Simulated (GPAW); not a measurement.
Runs of GPAW 26.7.0 on MnFeSi4. It takes space group P4/mmm (No. 123, tetragonal). The conventional cell has a = 2.729 Å, b = 2.729 Å, c = 10.285 Å, α = 90.00°, β = 90.00°, γ = 90.00°. Around Fe (site symmetry 4/mmm) lie 8 Si at 2.38 Å and 4 Fe at 2.73 Å. Mn (site symmetry 4/mmm) is surrounded by 8 Si at 2.38 Å and 4 Mn at 2.73 Å. Si (site symmetry 4mm) is surrounded by 1 Si at 2.35 Å and 4 Mn at 2.38 Å. Around Si (site symmetry 4mm) lie 1 Si at 2.35 Å and 4 Fe at 2.38 Å. The cell comes from a database or a generator and needn't be the stable form of this composition.

```tsv
task	level	potentials or basis	k mesh	band path	band points	mesh quality	pressure (GPa)	moment (μB)	largest force (eV/Å)
single point	PBEsol	PAW data sets generated in the run's folder for this functional, pw	10 × 10 × 3	-	-	not flagged	-3.4	0.37	0.15
band structure	PBEsol	PAW data sets generated in the run's folder for this functional, pw	6 × 6 × 2	GXMGZRAZ,XR,MA	80	coarse	-3.6	0.37	0.18
band structure	LDA	the program's PAW data sets (release 1.2.1) made for this functional, pw	6 × 6 × 2	GXMGZRAZ,XR,MA	80	coarse	-8.2	(a)	0.40
band structure	r2SCAN	GPAW PAW data sets (gpaw-data 1.2.1), pw	6 × 6 × 2	GXMGZRAZ,XR,MA	80	coarse	(b)	0.86	0.09
```

Alike in all rows: spin collinear, ferromagnetic start; cell as given; cutoff (eV) 600; smearing fermi-dirac 0.05 eV.

Problem. Estimate the missing entries.

Solution. (a) 0.27; (b) -2.3.


Not every run made on this cell is shown here.

Wall time of the runs with 6 atoms in the input: PBEsol single point, 4.8 min; LDA band structure, 5.8 min; PBEsol band structure, 6.7 min; r2SCAN band structure, 15 min. They ran on one thread of Arm Neoverse V2 or Intel Xeon Platinum 8375C (Ice Lake). Each time covers all that its run computed. The hosts were shared with other jobs.
